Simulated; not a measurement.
# MoC+ (doublet): inputs that go wrong

4 inputs are run for MoC+ (doublet) as typed; the log has to tell whether the result can be used and what must change.

Program: an electronic-structure code, Gaussian basis. Level of theory: the settings change from run to run. These are calculated values, not measurements.

17 further runs of the same task are left out: 4 for a known fault of the program, 6 that didn't finish, 7 set aside as unsound or not needed.

## Step 1: The system

The geometry is a PBE0/def2-TZVP stationary point (not a proven minimum) of the parent state, kept for this charge and spin. No spin-orbit coupling is included. Elements past krypton take def2 core potentials.

2 atoms, charge 1, spin multiplicity 2.

Atoms are counted from 1 here; the program's logs count them from 0.

Bond lengths: Mo1–C2 1.654 Å.

As a file:

```csv
atom,x (Å),y (Å),z (Å)
Mo1,0.0000,0.0000,0.0000
C2,0.0000,0.0000,1.6536
```

## Step 2: Attempt 1

in.yaml

```yaml
crystal:
  periodic: [false, false, false]
  atoms:
    - {symbol: Mo, position_ang: [0.000000, 0.000000, 0.000000]}
    - {symbol: C, position_ang: [0.000000, 0.000000, 1.653600]}
basis:
  gaussian: {orbitals: def2-SVP}
total_charge: 1
magnetization: {spin_polarized: false, initial_magnetization: 1}
correlation: {method: sc_nevpt2, electrons: outside_noble_gas, active_space: {window: {electrons: 3, orbitals: 3}, states: [{multiplicity: 2, weights: [1, 1]}], root: 2}}
```

The run is started by

```console
dft run in.yaml --threads 1 --pin off --events-out ev --progress --plain --max-ram 2393MiB
```

The log of the run:

```text
Error: the active space averages no state 2, counted from zero
```

Run time: 0.06 s. Hardware: 1 thread of Intel Xeon Platinum 8259CL at 2.50GHz, shared host.

What is wrong: The run was refused. The root asked for lies beyond the states averaged. Fix: average more states or name a lower root.

## Step 3: Attempt 2

in.yaml

```yaml
crystal:
  periodic: [false, false, false]
  atoms:
    - {symbol: Mo, position_ang: [0.000000, 0.000000, 0.000000]}
    - {symbol: C, position_ang: [0.000000, 0.000000, 1.653600]}
basis:
  gaussian: {orbitals: def2-SVP}
total_charge: 1
magnetization: {spin_polarized: false, initial_magnetization: 1}
correlation: {method: sc_nevpt2, electrons: outside_noble_gas, active_space: {window: {electrons: 3, orbitals: 3}, places: [1, 2]}}
```

Same command.

The log of the run:

```text
Error: invalid value for `correlation.active_space`: name one of window, places and ras
```

It took 0.03 s on 1 thread of Intel Xeon Platinum 8259CL at 2.50GHz, shared host.

What is wrong: The run was refused. The active space is defined twice. To mend it, keep one definition.

## Step 4: Attempt 3

in.yaml

```yaml
crystal:
  periodic: [false, false, false]
  atoms:
    - {symbol: Mo, position_ang: [0.300000, 0.300000, 1.703600]}
    - {symbol: C, position_ang: [0.000000, 0.000000, 1.653600]}
basis:
  gaussian: {orbitals: def2-SVP}
total_charge: 1
magnetization: {spin_polarized: false, initial_magnetization: 1}
hamiltonian: {xc: hf, pseudopotentials: {relativity: none}}
output: {orbitals: {seedname: orbitals}}
```

Same command.

The log of the run:

```text
Functional definition: HF
  name "HF"
  cite "Fock, Z. Phys. 61, 126 (1930) doi:10.1007/BF01340294"
  parent pbe
  exchange = exact_x
  correlation = 0
471 factors; integrals over basis functions are off by at most 5.6e-5 eV
mean field evaluation 1: about -1965.1645 eV, gradient 6.7e1 eV
mean field evaluation 2: about -1966.7108 eV, gradient 6.4e1 eV
mean field evaluation 4: about -1971.8468 eV, gradient 2.8e0 eV
mean field evaluation 8: about -1971.8859 eV, gradient 1.3e-1 eV
mean field evaluation 16: about -1971.8065 eV, gradient 7.4e0 eV
a density is far from that of the atoms, so the factors are made again for it
534 factors; integrals over basis functions are off by at most 4.1e-5 eV
mean field -1971.88613089 eV, -72.4654787178 hartree, gradient 2.5e-5 eV, S^2 0.750000; 0 other end points of the search recorded, 0 dependent functions left out
reference -1971.88613089 eV, -72.4654787178 hartree; 10, 9 occupied and 35, 36 virtual orbitals, 534 factors
Total energy: -1971.88613089 eV, -72.4654787178 hartree
```

Wall time 1.6 s (1 thread of Intel Xeon Platinum 8259CL at 2.50GHz, shared host).

What is wrong: The run converged, which proves nothing about the input. One atom lies on top of another. The shortest distance is 0.43 Å, against 1.65 Å in the geometry of step 1. Its energy belongs to another geometry. Cure: restore its position.

## Step 5: Attempt 4

in.yaml

```yaml
crystal:
  periodic: [false, false, false]
  atoms:
    - {symbol: Mo, position_ang: [0.000000, 0.000000, 0.000000]}
    - {symbol: C, position_ang: [0.000000, 0.000000, 1.653600]}
basis:
  gaussian: {orbitals: def2-SVP}
total_charge: 1
magnetization: {spin_polarized: false, initial_magnetization: 1}
correlation: {method: sc_nevpt2, electrons: outside_noble_gas, active_space: {window: {electrons: 3, orbitals: 3}, states: [{multiplicity: 2, weights: [1, 1]}], root: 2}}
scf: {lower_state_search: light}
```

Launched as before.

The log of the run:

```text
Error: the active space averages no state 2, counted from zero
```

Wall time 0.03 s (1 thread of Intel Xeon Platinum 8259CL at 2.50GHz, shared host).

What is wrong: The run was refused. The root asked for lies beyond the states averaged. To mend it, average more states or name a lower root.

## Step 6: How the runs ended

```csv
attempt,level,ended,cause,time
1,"NEVPT2(3,3)/def2-SVP",refused,the root asked for lies beyond the states averaged,0.06 s
2,"NEVPT2(3,3)/def2-SVP",refused,the active space is defined twice,0.03 s
3,HF/def2-SVP,converged,one atom lies on top of another,1.6 s
4,"NEVPT2(3,3)/def2-SVP",refused,the root asked for lies beyond the states averaged,0.03 s
```

3 refused, 1 converged. The input that converges on a wrong geometry or spin is the dangerous one: no error points at it, so geometry and ⟨S²⟩ have to be checked.
